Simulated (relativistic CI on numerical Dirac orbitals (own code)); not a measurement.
# Db II (Db⁺): levels and lines, part 2 of 2

What are the lowest levels and the strongest lines of Db⁺? One CI run answers it; further runs change one setting each.

Calculated with an in-house relativistic CI code, version 4; Dirac-Coulomb-Breit CI, KLI orbitals optimised for each configuration.

## 5. Without configuration mixing

Settings of the run:

```ini
atom Db  Z=105  charge=1  electrons=104
nucleus A=268  rms_radius_fm=5.9599
hamiltonian dirac-coulomb  breit=on  qed=on  c_scale=1
orbitals kli  potential=per-configuration
slater_scale 0.85
correlation p86
mixing off
configurations
  [Rn] 5f14 6d2 7s2
  [Rn] 5f14 6d3 7s
  [Rn] 5f14 6d4
  [Rn] 5f14 6d2 7s 7p
  [Rn] 5f14 6d 7s2 7p
  [Rn] 5f14 6d3 7p
  [Rn] 5f14 6d2 7s 7d
  [Rn] 5f14 6d 6f 7s2
  [Rn] 5f14 6d2 7s 7f
  [Rn] 5f14 6d 7s2 8s
  [Rn] 5f14 6d 7s2 8p
  [Rn] 5f14 6d3 7d
  [Rn] 5f14 6d2 7s 8s
  [Rn] 5f14 7s2 7p2
  [Rn] 5f14 7s 7p3
  [Rn] 5f14 7s 7p2 7d
  [Rn] 5f14 7s 7p2 7f
  [Rn] 5f14 6d2 7p2
  [Rn] 5f14 6d 7p3
  [Rn] 5f14 6d 6f 7p2
  [Rn] 5f14 6d 7s 7p2
  [Rn] 5f14 6d 7p2 7d
  [Rn] 5f14 6f 7s 7p2
  [Rn] 5f14 6d 7p2 7f
end
```

Results of the run:

```text
{
  "status": "converged",
  "levels [i, E_cm, J2, conf, term, w_term, w_jj]": [
    [0, 0, 4, "6d2 7s2", "3F", 0.8826, 0.9298],
    [1, 4675.4912, 2, "6d3 7s", "5F", 0.9207, 0.5843],
    [2, 5991.3533, 6, "6d2 7s2", "3F", 1, 1],
    [3, 6278.1007, 4, "6d3 7s", "5F", 0.9293, 0.5606],
    [4, 8668.1069, 6, "6d3 7s", "5F", 0.9581, 0.7387],
    [5, 10047.992, 0, "6d2 7s2", "3P", 0.9129, 0.8589],
    [6, 10746.502, 8, "6d2 7s2", "3F", 0.8232, 0.6112],
    [7, 11316.751, 8, "6d3 7s", "5F", 0.9355, 0.5849],
    [8, 11817.248, 4, "6d2 7s2", "1D", 0.4726, 0.9186],
    [9, 13326.288, 2, "6d2 7s2", "3P", 1, 1],
    [10, 13870.336, 10, "6d3 7s", "5F", 0.8408, 0.4854],
    [11, 15033.35, 4, "6d3 7s", "5P", 0.7239, 0.5873],
    "... 188 more rows left out ..."
  ],
  "n_levels_all": 2011,
  "total_energy [Ha]": -39599.486259,
  "configurations [conf, odd, states, E_av_cm, breit_Ha, qed_Ha, corr_Ha]": [
    ["6d2 7s2", 0, 45, 12205.8, 61.73, 44.44, -7.757],
    ["6d3 7s", 0, 240, 28382.2, 61.73, 44.44, -7.762],
    ["6d4", 0, 210, 52025.3, 61.73, 44.44, -7.767],
    ["6d2 7s 7p", 1, 540, 57125.7, 61.73, 44.44, -7.749],
    ["6d 7s2 7p", 1, 60, 45340.6, 61.74, 44.44, -7.744],
    ["6d3 7p", 1, 720, 76741.1, 61.73, 44.44, -7.753],
    ["6d2 7s 7d", 0, 900, 98635.7, 61.73, 44.44, -7.737],
    ["6d 7s2 6f", 1, 140, 104053, 61.73, 44.44, -7.728],
    ["6d2 7s 7f", 1, 1260, 120826, 61.73, 44.44, -7.73],
    ["6d 7s2 8s", 0, 20, 80498.6, 61.74, 44.44, -7.732],
    ["6d 7s2 8p", 1, 60, 94920.4, 61.73, 44.44, -7.729],
    ["6d3 7d", 0, 1200, 112911, 61.73, 44.44, -7.744],
    ["6d2 7s 8s", 0, 180, 87632, 61.73, 44.44, -7.738],
    ["7s2 7p2", 0, 15, 91486.6, 61.74, 44.45, -7.735],
    "... 10 more rows left out ..."
  ]
}
```

It took 8.2 s on 1 thread of Intel Xeon Platinum 8259CL at 2.50GHz (Skylake/Cascade Lake), shared host.

Shifts of the excitation energies against the main run, counted from its lowest level (cm⁻¹): (levels that can't be paired are left out)

```
                  level  main run    shift
            6d2 7s2 3P0    5135.4  +4912.6
            6d2 7s2 3F3    6341.3   -350.0
            6d2 7s2 3F4   10829.4    -82.9
             6d3 7s 5F3   14402.6  -5734.4
6d3 7s 5F4 + 6d2 7s2 1G   16642.7  -5326.0
```

## 6. One common potential

The settings differ from step 5 so:

```diff
@@ -3,6 +3,6 @@
 hamiltonian dirac-coulomb  breit=on  qed=on  c_scale=1
-orbitals kli  potential=per-configuration
+orbitals kli  potential=mean
 slater_scale 0.85
 correlation p86
-mixing off
+mixing on
 configurations
```

Results of the run:

```text
{
  "status": "converged",
  "levels [i, E_cm, J2, conf, term, w_term, w_jj]": [
    [0, 0, 4, "6d2 7s2", "3F", 0.7432, 0.8834],
    [1, 4753.6407, 0, "6d2 7s2", "3P", 0.6579, 0.6057],
    [2, 6598.0321, 6, "6d2 7s2", "3F", 0.9068, 0.9068],
    [3, 7306.235, 2, "6d2 7s2", "3P", 0.5616, 0.5616],
    [4, 7361.9914, 4, "6d2 7s2", "3P", 0.381, 0.6409],
    [5, 8712.9343, 2, "6d3 7s", "5F", 0.8096, 0.4469],
    [6, 10342.93, 4, "6d3 7s", "5F", 0.8915, 0.6199],
    [7, 11053.281, 8, "6d2 7s2", "3F", 0.6579, 0.6153],
    [8, 12685.189, 6, "6d3 7s", "5F", 0.9435, 0.7443],
    [9, 15206.19, 8, "6d3 7s", "5F", 0.8464, 0.4787],
    [10, 15441.047, 4, "6d2 7s2", "1D", 0.4466, 0.595],
    [11, 17249.397, 8, "6d2 7s2", "1G", 0.5047, 0.5323],
    [12, 17699.938, 10, "6d3 7s", "5F", 0.8107, 0.4754],
    [13, 19947.163, 2, "6d3 7s", "5P", 0.9108, 0.591],
    [14, 20259.92, 4, "6d 7s2 7p", "3F*", 0.327, 0.4613],
    [15, 20837.244, 4, "6d3 7s", "5P", 0.7152, 0.3103],
    "... 184 more rows left out ..."
  ],
  "n_levels_all": 2011,
  "total_energy [Ha]": -39599.506414,
  "configurations [conf, odd, states, E_av_cm, breit_Ha, qed_Ha, corr_Ha]": [
    ["6d2 7s2", 0, 45, 18237.8, 61.73, 44.44, -7.754],
    ["6d3 7s", 0, 240, 32831.1, 61.73, 44.44, -7.762],
    ["6d4", 0, 210, 55825.2, 61.73, 44.44, -7.77],
    ["6d2 7s 7p", 1, 540, 65732.5, 61.73, 44.44, -7.743],
    ["6d 7s2 7p", 1, 60, 56906, 61.73, 44.44, -7.737],
    ["6d3 7p", 1, 720, 82995, 61.73, 44.44, -7.751],
    ["6d2 7s 7d", 0, 900, 109941, 61.73, 44.44, -7.731],
    ["6d 7s2 6f", 1, 140, 119124, 61.73, 44.44, -7.719],
    ["6d2 7s 7f", 1, 1260, 133405, 61.73, 44.44, -7.722],
    ["6d 7s2 8s", 0, 20, 94327.5, 61.73, 44.44, -7.724],
    ["6d 7s2 8p", 1, 60, 109414, 61.73, 44.44, -7.72],
    ["6d3 7d", 0, 1200, 121952, 61.73, 44.44, -7.74],
    ["6d2 7s 8s", 0, 180, 98981.2, 61.73, 44.44, -7.732],
    ["7s2 7p2", 0, 15, 111479, 61.73, 44.44, -7.722],
    "... 10 more rows left out ..."
  ]
}
```

Run time: 2.1 s. Hardware: 1 thread of Intel Xeon Platinum 8259CL at 2.50GHz (Skylake/Cascade Lake), shared host.

Shifts of the excitation energies against the main run, counted from its lowest level (cm⁻¹): (levels that can't be paired are left out)

| level | main run | shift |
| --- | --- | --- |
| 6d2 7s2 3P0 | 5135.4 | -381.8 |
| 6d2 7s2 3F3 | 6341.3 | +256.7 |
| 6d2 7s2 [6d3/2 6d5/2] J=2 | 7704.3 | -342.3 |
| 6d2 7s2 3P1 | 7846.2 | -540.0 |
| 6d3 7s 5F1 | 10292.7 | -1579.8 |
| 6d2 7s2 3F4 | 10829.4 | +223.9 |
| 6d3 7s 5F2 | 11980.7 | -1637.7 |
| 6d3 7s 5F3 | 14402.6 | -1717.4 |
| 6d2 7s2 [6d5/2^2] J=2 | 15639.9 | -198.8 |
| 6d3 7s 5F4 + 6d2 7s2 1G | 16642.7 | -1436.5 |
| 6d 7s2 7p 3F°2 + 6d2 7s 7p 3F° | 18086.2 | +2173.7 |

## 7. What each setting moved

The summary covers parts 1 to 2.

| run | time | mean size of shift, levels followed (cm⁻¹) | lowest level | ionisation energy (eV) |
| --- | --- | --- | --- | --- |
| main run | 7.7 s | 0 | 6d2 7s2 3F2 | 15.167 |
| no correlation estimate | 7.7 s | 690 | 6d2 7s2 3F2 | 14.213 |
| correlation estimate lda-sx | 8.1 s | 178 | 6d2 7s2 3F2 | 15.294 |
| without configuration mixing | 8.2 s | 3281 | 6d2 7s2 3F2 | - |
| one common potential | 2.1 s | 954 | 6d2 7s2 3F2 | - |

The tabulated theoretical ionisation energy (NIST) is 14 eV.

## 8. What came out

| quantity | value |
| --- | --- |
| lowest level | 6d2 7s2 3F2 |
| first excitation | 6d2 7s2 3P0, 5135.4 cm⁻¹ |
| lowest level of the other parity | 6d 7s2 7p 3F°2 + 6d2 7s 7p 3F°, 18086.2 cm⁻¹ |
| levels in the model | 2011 |
| fastest E1 line (by rate) to the lowest level among the lowest 200 of 2011 levels | 173.3 nm, from 6d2 7s 7p 3F°2 (iv) |
| ionisation energy | 15.167 eV |
| ionisation energy, tabulated theoretical (NIST) | 14 eV |

What this shows: 6d2 7s2 3F2 comes out lowest; its LS label holds 75 % and its jj label 88 %; over the low levels the means are 73 and 64 %, so LS coupling describes them better. The ionisation energy agrees with the tabulated theoretical value within its uncertainty of 1.6 eV. The largest mover is «without configuration mixing» (3281 cm⁻¹ on average). In a near-neutral ion this small CI can misplace whole configurations by 10,000 cm⁻¹ or more, above all where the count of f electrons changes. Lifetimes count radiative decay inside the model alone.
